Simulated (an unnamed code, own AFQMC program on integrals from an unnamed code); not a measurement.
# Ge₂H₂ (triplet): quantum Monte Carlo beside coupled cluster at distance Ge1–Ge2 = 4.526 Å, cc-pVDZ, part 2 of 2

unnamed code, Gaussian basis, and an in-house AFQMC program on its integrals; all values are calculated; cc-pVDZ, frozen cores. The steps go on from the part before.

**9. CCSDT(Q) on UHF**

File in.yaml:

```yaml
crystal:
  periodic: [false, false, false]
  atoms:
    - {symbol: Ge, position_ang: [0.000000, -0.117517, 2.259947]}
    - {symbol: Ge, position_ang: [0.000000, 0.117517, -2.259947]}
    - {symbol: H, position_ang: [0.000000, 1.397411, 2.712694]}
    - {symbol: H, position_ang: [0.000000, -1.397411, -2.712694]}
basis:
  gaussian: {orbitals: cc-pVDZ}
magnetization: {spin_polarized: true, initial_magnetization: 2}
correlation: {method: ccsdt_q, electrons: outside_noble_gas}
```

Launch:

```sh
$ dft run in.yaml --threads 1 --pin off --events-out ev --progress --plain --max-ram 1382MiB
```

What it wrote:

```text
Functional definition: HF
  name "HF"
  cite "Fock, Z. Phys. 61, 126 (1930) doi:10.1007/BF01340294"
  parent pbe
  exchange = exact_x
  correlation = 0
1231 factors; integrals over basis functions are off by at most 1.2e-7 eV
mean field evaluation 1: about -112972.1060 eV, gradient 6.0e0 eV
mean field evaluation 2: about -112972.1174 eV, gradient 6.0e0 eV
mean field evaluation 4: about -112972.6386 eV, gradient 6.4e-1 eV
mean field evaluation 8: about -112972.6566 eV, gradient 1.7e-2 eV
mean field evaluation 16: about -112972.6567 eV, gradient 3.7e-3 eV
mean field evaluation 32: about -112972.1059 eV, gradient 6.0e0 eV
mean field evaluation 64: about -112972.6567 eV, gradient 7.2e-5 eV
mean field evaluation 96: about -112974.1077 eV, gradient 6.5e-1 eV
mean field evaluation 128: about -112974.1311 eV, gradient 3.0e-1 eV
mean field evaluation 160: about -112974.1819 eV, gradient 1.9e-2 eV
mean field evaluation 192: about -112974.2373 eV, gradient 7.3e-2 eV
mean field evaluation 224: about -112974.1814 eV, gradient 4.2e-3 eV
mean field evaluation 256: about -112971.3981 eV, gradient 8.5e0 eV
mean field evaluation 288: about -112974.2487 eV, gradient 5.7e-4 eV
mean field evaluation 320: about -112973.0146 eV, gradient 2.6e-1 eV
mean field evaluation 352: about -112972.9994 eV, gradient 4.2e-1 eV
mean field evaluation 384: about -112971.8936 eV, gradient 1.0e0 eV
mean field evaluation 416: about -112971.8875 eV, gradient 9.5e-3 eV
mean field evaluation 448: about -112971.9172 eV, gradient 3.1e-2 eV
mean field evaluation 480: about -112971.8473 eV, gradient 3.3e-2 eV
mean field evaluation 512: about -112971.7781 eV, gradient 4.7e-4 eV
mean field evaluation 544: about -112971.8730 eV, gradient 2.8e-3 eV
mean field evaluation 576: about -112970.7820 eV, gradient 3.9e0 eV
mean field evaluation 608: about -112974.1820 eV, gradient 5.9e-3 eV
mean field evaluation 640: about -112971.3739 eV, gradient 1.9e0 eV
mean field evaluation 672: about -112970.1717 eV, gradient 6.4e-1 eV
mean field evaluation 704: about -112970.0500 eV, gradient 1.3e-1 eV
mean field evaluation 736: about -112969.5439 eV, gradient 9.0e-2 eV
mean field evaluation 768: about -112974.1750 eV, gradient 1.7e-1 eV
mean field evaluation 800: about -112972.3745 eV, gradient 6.9e-3 eV
mean field evaluation 832: about -112971.1864 eV, gradient 1.0e-2 eV
mean field evaluation 864: about -112969.9928 eV, gradient 2.1e-2 eV
mean field evaluation 896: about -112972.1139 eV, gradient 3.8e0 eV
mean field evaluation 928: about -112972.3739 eV, gradient 8.3e-2 eV
mean field evaluation 960: about -112971.1864 eV, gradient 1.5e-3 eV
mean field evaluation 992: about -112972.6562 eV, gradient 6.9e-2 eV
mean field evaluation 1024: about -112971.4303 eV, gradient 2.2e-3 eV
mean field evaluation 1056: about -112974.1776 eV, gradient 1.1e-1 eV
mean field evaluation 1088: about -112972.6567 eV, gradient 4.4e-3 eV
mean field evaluation 1120: about -112971.1864 eV, gradient 4.8e-4 eV
mean field evaluation 1152: about -112970.1523 eV, gradient 9.3e-1 eV
mean field evaluation 1184: about -112974.1821 eV, gradient 8.1e-6 eV
mean field -112974.24867792 eV, -4151.7270622174 hartree, gradient 4.3e-6 eV, S^2 2.025068; 33 other end points of the search recorded, 0 dependent functions left out
determinant -112974.24867792 eV, -4151.7270622174 hartree, with singles and doubles -112978.74326132 eV, -4151.8922351108 hartree
determinant -112974.23377714 eV, -4151.7265146239 hartree, with singles and doubles -112978.73062592 eV, -4151.8917707686 hartree
determinant -112974.18206314 eV, -4151.7246141693 hartree, with singles and doubles -112978.67712989 eV, -4151.8898048256 hartree
determinant -112974.11510911 eV, -4151.7221536541 hartree, with singles and doubles -112978.61980353 eV, -4151.8876981207 hartree
determinant -112973.01773243 eV, -4151.6818258052 hartree, with singles and doubles -112977.03697910 eV, -4151.8295303957 hartree
determinant -112973.00542227 eV, -4151.6813734150 hartree, with singles and doubles -112977.00612313 eV, -4151.8283964597 hartree
determinant -112972.65665726 eV, -4151.6685565373 hartree, with singles and doubles -112978.20135267 eV, -4151.8723203353 hartree
determinant -112972.37455391 eV, -4151.6581894306 hartree, with singles and doubles -112978.01340064 eV, -4151.8654132256 hartree
determinant -112971.91753271 eV, -4151.6413942109 hartree, with singles and doubles -112976.17294398 eV, -4151.7977776909 hartree
determinant -112971.88756999 eV, -4151.6402931014 hartree, with singles and doubles -112976.27929845 eV, -4151.8016861455 hartree
determinant -112971.87302510 eV, -4151.6397585867 hartree, with singles and doubles -112976.23379528 eV, -4151.8000139348 hartree
determinant -112971.86837469 eV, -4151.6395876870 hartree, with singles and doubles -112976.26985955 eV, -4151.8013392725 hartree
determinant -112971.84728797 eV, -4151.6388127644 hartree, with singles and doubles -112976.12507846 eV, -4151.7960186655 hartree
determinant -112971.84645842 eV, -4151.6387822793 hartree, with singles and doubles -112977.20062268 eV, -4151.8355441864 hartree
determinant -112971.77814266 eV, -4151.6362717211 hartree, with singles and doubles -112976.20442289 eV, -4151.7989345195 hartree
determinant -112971.43028309 eV, -4151.6234881178 hartree, with singles and doubles -112977.21439321 eV, -4151.8360502441 hartree
determinant -112971.18640354 eV, -4151.6145257098 hartree, with singles and doubles -112977.10519486 eV, -4151.8320372789 hartree
determinant -112974.24867792 eV, -4151.7270622174 hartree, with singles and doubles -112978.74324976 eV, -4151.8922346860 hartree
determinant -112974.23377714 eV, -4151.7265146239 hartree, with singles and doubles -112978.73062010 eV, -4151.8917705548 hartree
determinant -112974.18206314 eV, -4151.7246141693 hartree, with singles and doubles -112978.67688380 eV, -4151.8897957821 hartree
determinant -112974.11510911 eV, -4151.7221536541 hartree, with singles and doubles -112978.61981403 eV, -4151.8876985065 hartree
determinant -112972.65665726 eV, -4151.6685565373 hartree, with singles and doubles -112978.24700083 eV, -4151.8739978742 hartree
28 core orbitals not correlated: weight in the atoms' cores, before any rotation towards them, 1.000 or more for the frozen orbitals, at most 0.000 for the correlated occupied ones
reference -112974.24867792 eV, -4151.7270622174 hartree; 6, 4 occupied and 30, 32 virtual orbitals, 1231 factors
second order -3.32285003 eV of doubles, -0.00000000 eV of singles
cycle   1  -4.11272517 eV  change   -7.9e-1 eV  update   8.4e-2
cycle   2  -4.56534926 eV  change   -4.5e-1 eV  update   3.8e-2
cycle   3  -4.59363942 eV  change   -2.8e-2 eV  update   1.1e-2
cycle   4  -4.59773465 eV  change   -4.1e-3 eV  update   4.7e-3
cycle   5  -4.59743602 eV  change    3.0e-4 eV  update   3.3e-3
cycle   6  -4.59664608 eV  change    7.9e-4 eV  update   2.8e-3
cycle   7  -4.59737524 eV  change   -7.3e-4 eV  update   2.5e-3
cycle   8  -4.59868079 eV  change   -1.3e-3 eV  update   2.4e-3
cycle   9  -4.59913166 eV  change   -4.5e-4 eV  update   2.3e-3
cycle  10  -4.59931764 eV  change   -1.9e-4 eV  update   2.2e-3
cycle  11  -4.60046559 eV  change   -1.1e-3 eV  update   2.0e-3
cycle  12  -4.60231849 eV  change   -1.9e-3 eV  update   1.8e-3
cycle  13  -4.60477642 eV  change   -2.5e-3 eV  update   1.6e-3
cycle  14  -4.60622231 eV  change   -1.4e-3 eV  update   1.5e-3
cycle  15  -4.60655559 eV  change   -3.3e-4 eV  update   1.3e-3
cycle  16  -4.60688248 eV  change   -3.3e-4 eV  update   9.5e-4
cycle  17  -4.60733180 eV  change   -4.5e-4 eV  update   5.1e-4
cycle  18  -4.60772086 eV  change   -3.9e-4 eV  update   2.9e-4
cycle  19  -4.60795607 eV  change   -2.4e-4 eV  update   2.1e-4
cycle  20  -4.60801127 eV  change   -5.5e-5 eV  update   1.4e-4
cycle  21  -4.60794868 eV  change    6.3e-5 eV  update   1.1e-4
cycle  22  -4.60790241 eV  change    4.6e-5 eV  update   8.2e-5
cycle  23  -4.60788582 eV  change    1.7e-5 eV  update   6.8e-5
cycle  24  -4.60790865 eV  change   -2.3e-5 eV  update   5.8e-5
cycle  25  -4.60795094 eV  change   -4.2e-5 eV  update   5.1e-5
cycle  26  -4.60797137 eV  change   -2.0e-5 eV  update   5.6e-5
cycle  27  -4.60797819 eV  change   -6.8e-6 eV  update   3.7e-5
cycle  28  -4.60797995 eV  change   -1.8e-6 eV  update   3.2e-5
cycle  29  -4.60798758 eV  change   -7.6e-6 eV  update   3.0e-5
cycle  30  -4.60800967 eV  change   -2.2e-5 eV  update   2.8e-5
cycle  31  -4.60803941 eV  change   -3.0e-5 eV  update   2.3e-5
cycle  32  -4.60806345 eV  change   -2.4e-5 eV  update   2.0e-5
cycle  33  -4.60808214 eV  change   -1.9e-5 eV  update   1.6e-5
cycle  34  -4.60808554 eV  change   -3.4e-6 eV  update   1.3e-5
cycle  35  -4.60808588 eV  change   -3.4e-7 eV  update   9.9e-6
cycle  36  -4.60808785 eV  change   -2.0e-6 eV  update   9.4e-6
cycle  37  -4.60809154 eV  change   -3.7e-6 eV  update   8.3e-6
cycle  38  -4.60809548 eV  change   -3.9e-6 eV  update   5.0e-6
cycle  39  -4.60809632 eV  change   -8.4e-7 eV  update   3.3e-6
cycle  40  -4.60809523 eV  change    1.1e-6 eV  update   2.5e-6
cycle  41  -4.60809411 eV  change    1.1e-6 eV  update   2.0e-6
cycle  42  -4.60809359 eV  change    5.2e-7 eV  update   1.7e-6
cycle  43  -4.60809381 eV  change   -2.2e-7 eV  update   1.5e-6
cycle  44  -4.60809434 eV  change   -5.3e-7 eV  update   1.4e-6
cycle  45  -4.60809457 eV  change   -2.3e-7 eV  update   1.4e-6
cycle  46  -4.60809466 eV  change   -9.2e-8 eV  update   1.3e-6
cycle  47  -4.60809498 eV  change   -3.2e-7 eV  update   1.3e-6
cycle  48  -4.60809539 eV  change   -4.1e-7 eV  update   1.7e-6
cycle  49  -4.60809598 eV  change   -5.8e-7 eV  update   1.0e-6
cycle  50  -4.60809776 eV  change   -1.8e-6 eV  update   1.1e-6
cycle  51  -4.60809922 eV  change   -1.5e-6 eV  update   6.9e-7
cycle  52  -4.60809988 eV  change   -6.5e-7 eV  update   5.3e-7
perturbative correction -0.00900856 eV, -0.0003310585 hartree
Total energy: -112978.86578636 eV, -4151.8967378229 hartree
```

Wall time 1.8 min (1 thread of Arm Neoverse V1, shared host); peak memory 0.31 GiB.

From the report: ⟨S²⟩ of the determinant 2.025 (pure triplet: 2.00); correlation -4.6171 eV; T1 0.022; largest double amplitude 0.25.

**10. Phaseless AFQMC, CISD trial on UHF**

It reads the integrals that the CCSD(T) run on this determinant wrote.

Launch:

```sh
$ afqmc ham --method phaseless --trial cisd --walkers 60 --populations 1 --least-time 40 --time-step 0.005 --steps-per-block 50 --equilibration-blocks 40 --max-blocks 300 --target-error 0.00076 --factor-cut 1e-05 --start spin_pure --seed 2582 --release-times 0.24,0.51,0.99,1.62,2.4 --release-step 0.03 --release-every 4 --taylor-order 6
```

What it wrote:

```text
orbitals 36  electrons 6 4  factors 261 of 746
reference energy -4151.72705851 Eh
CCSD correlation -0.16517220 Eh in 17 cycles, weight of the determinant in the CISD state 0.8712
energy of the start -4151.891689 Eh
 block  time / (1/Eh)  mean weight  energy / Eh
     1     0.250  0.9987  -4151.889362
     2     0.500  1.0001  -4151.889388
     3     0.750  1.0007  -4151.890051
     4     1.000  1.0015  -4151.890469
     5     1.250  1.0015  -4151.891811
     6     1.500  1.0018  -4151.891772
     7     1.750  1.0010  -4151.893207
     8     2.000  0.9980  -4151.892969
     9     2.250  0.9997  -4151.894666
    10     2.500  0.9995  -4151.894909
    11     2.750  0.9989  -4151.894301
    16     4.000  0.9994  -4151.897629
    21     5.250  1.0002  -4151.894549
    26     6.500  1.0011  -4151.891802
    31     7.750  0.9986  -4151.894115
    36     9.000  1.0004  -4151.891717
    41    10.250  0.9999  -4151.894294
    46    11.500  1.0026  -4151.894560
    51    12.750  0.9981  -4151.896731
    56    14.000  0.9998  -4151.897484
    61    15.250  0.9990  -4151.895183
    66    16.500  0.9991  -4151.893380
    71    17.750  0.9999  -4151.891435
    76    19.000  0.9994  -4151.894337
    81    20.250  1.0016  -4151.894284
    86    21.500  1.0021  -4151.896221
    91    22.750  0.9989  -4151.897566
    96    24.000  1.0003  -4151.897388
   101    25.250  0.9980  -4151.897362
   106    26.500  1.0021  -4151.895022
   111    27.750  0.9991  -4151.894368
   116    29.000  0.9998  -4151.893760
   121    30.250  1.0001  -4151.895280
   126    31.500  0.9988  -4151.898011
   131    32.750  1.0004  -4151.892094
   136    34.000  0.9999  -4151.896013
   141    35.250  1.0001  -4151.894219
   146    36.500  1.0009  -4151.895215
   151    37.750  1.0001  -4151.895661
   156    39.000  1.0018  -4151.894547
   161    40.250  1.0000  -4151.892578
   166    41.500  1.0005  -4151.894351
   171    42.750  1.0000  -4151.892947
   176    44.000  1.0003  -4151.893451
   181    45.250  1.0004  -4151.892028
   186    46.500  0.9989  -4151.895833
   191    47.750  1.0002  -4151.897744
   196    49.000  0.9973  -4151.900261
blocks merged  error / Eh  count
     1  0.000151  160
     2  0.000198  80
     4  0.000241  40
     8  0.000323  20
    16  0.000415  10
released: time / (1/Eh)  energy / Eh  error  mean overlap
  0.24  -4151.895272  0.000408  0.9913
  0.51  -4151.895771  0.000396  0.9928
  0.99  -4151.895490  0.000326  0.9995
  1.62  -4151.895592  0.000288  1.0084
  2.40  -4151.896038  0.000453  1.0053
energy -4151.894997 +/- 0.000323 Eh
```

Energy -112978.8184 ± 0.0088 eV. The run doesn't count as converged. Caveats: constraint bias not in the error; error not settled. The error still grows with block length (0.0065 to 0.0113 eV), so the bar may be too small.

**11. Phaseless AFQMC, single-determinant trial on UHF**

It reads the integrals that the CCSD(T) run on this determinant wrote.

Launch:

```sh
$ afqmc ham --method phaseless --trial hf --walkers 120 --populations 1 --least-time 40 --time-step 0.005 --steps-per-block 20 --equilibration-blocks 160 --max-blocks 600 --target-error 0.00228 --factor-cut 1e-05 --start spin_pure --seed 9583 --taylor-order 6
```

What it wrote:

```text
orbitals 36  electrons 6 4  factors 261 of 746
reference energy -4151.72705851 Eh
CCSD correlation -0.16517220 Eh in 17 cycles, weight of the determinant in the CISD state 0.8712
energy of the start -4151.727323 Eh
 block  time / (1/Eh)  mean weight  energy / Eh
     1     0.100  0.9997  -4151.750702
     2     0.200  1.0011  -4151.768307
     3     0.300  0.9993  -4151.783965
     4     0.400  1.0012  -4151.797172
     5     0.500  1.0003  -4151.805582
     6     0.600  1.0003  -4151.817004
     7     0.700  0.9992  -4151.826450
     8     0.800  1.0000  -4151.831803
     9     0.900  1.0009  -4151.836568
    10     1.000  1.0007  -4151.838598
    15     1.500  1.0005  -4151.866323
    29     2.900  1.0002  -4151.881856
    43     4.300  1.0003  -4151.887469
    57     5.700  1.0008  -4151.890242
    71     7.100  1.0003  -4151.900932
    85     8.500  0.9993  -4151.906571
    99     9.900  0.9999  -4151.894743
   113    11.300  1.0010  -4151.888267
   127    12.700  1.0001  -4151.889512
   141    14.100  0.9989  -4151.897575
   155    15.500  1.0000  -4151.899304
   169    16.900  1.0001  -4151.909730
   183    18.300  1.0002  -4151.900531
   197    19.700  1.0004  -4151.891485
   211    21.100  1.0006  -4151.903441
   225    22.500  0.9993  -4151.890142
   239    23.900  1.0024  -4151.992059
   253    25.300  0.9995  -4151.899011
   267    26.700  1.0008  -4151.886283
   281    28.100  0.9993  -4151.895855
   295    29.500  0.9999  -4151.889121
   309    30.900  0.9993  -4151.880208
   323    32.300  0.9990  -4151.881246
   337    33.700  1.0006  -4151.912385
   351    35.100  1.0009  -4151.882275
   365    36.500  0.9996  -4151.882768
   379    37.900  1.0002  -4151.889291
   393    39.300  0.9999  -4151.896876
   407    40.700  0.9986  -4151.889115
   421    42.100  1.0011  -4151.887080
   435    43.500  1.0003  -4151.894539
   449    44.900  1.0006  -4151.883992
   463    46.300  1.0008  -4151.890971
   477    47.700  0.9970  -4151.904687
   491    49.100  0.9999  -4151.893428
   505    50.500  1.0009  -4151.898859
   519    51.900  0.9967  -4151.862347
   533    53.300  0.9993  -4151.896068
   547    54.700  0.9997  -4151.877690
blocks merged  error / Eh  count
     1  0.000741  400
     2  0.000973  200
     4  0.001309  100
     8  0.001428  50
    16  0.001458  25
    32  0.001346  12
energy -4151.892040 +/- 0.001458 Eh
```

Energy -112978.7380 ± 0.0397 eV. Caveats: constraint bias not in the error.

**12. AFQMC on the ladder**

On the UHF determinant, counted from CCSDT(Q) (a yardstick, not exact):

```
                                                             level   energy (eV)  from CCSDT(Q) (kJ/mol)  statistical error (kJ/mol)
                                                                HF  -112974.2486                  +445.5                                     
                                                               MP2  -112977.5714                  +124.9                                     
                                                              CCSD  -112978.7431                   +11.8                                     
                                                           CCSD(T)  -112978.8227                    +4.2                                     
                                                          CCSDT(Q)  -112978.8658                     0.0                                     
Phaseless AFQMC, single-determinant trial, step 0.005, 120 walkers  -112978.7380                   +12.3                         3.8
```

The functionals' totals stand on their own zeros and serve differences with other points: PBE -113046.114 eV; r2SCAN -113062.364 eV; PBE0 -113048.834 eV; B3LYP -113065.994 eV; wB97M-V -113056.844 eV; B2PLYP -113040.472 eV.

**13. Summary of results**

The summary covers parts 1 to 2.

| quantity | value |
| --- | --- |
| CCSD(T) on UHF from CCSDT(Q) | +4.2 kJ/mol |
| Phaseless AFQMC, single-determinant trial on UHF from CCSDT(Q) | +12.3 ± 3.8 kJ/mol |

**Reading.** Error bars are statistical and leave out the constraint, the time step and what remains of the start.
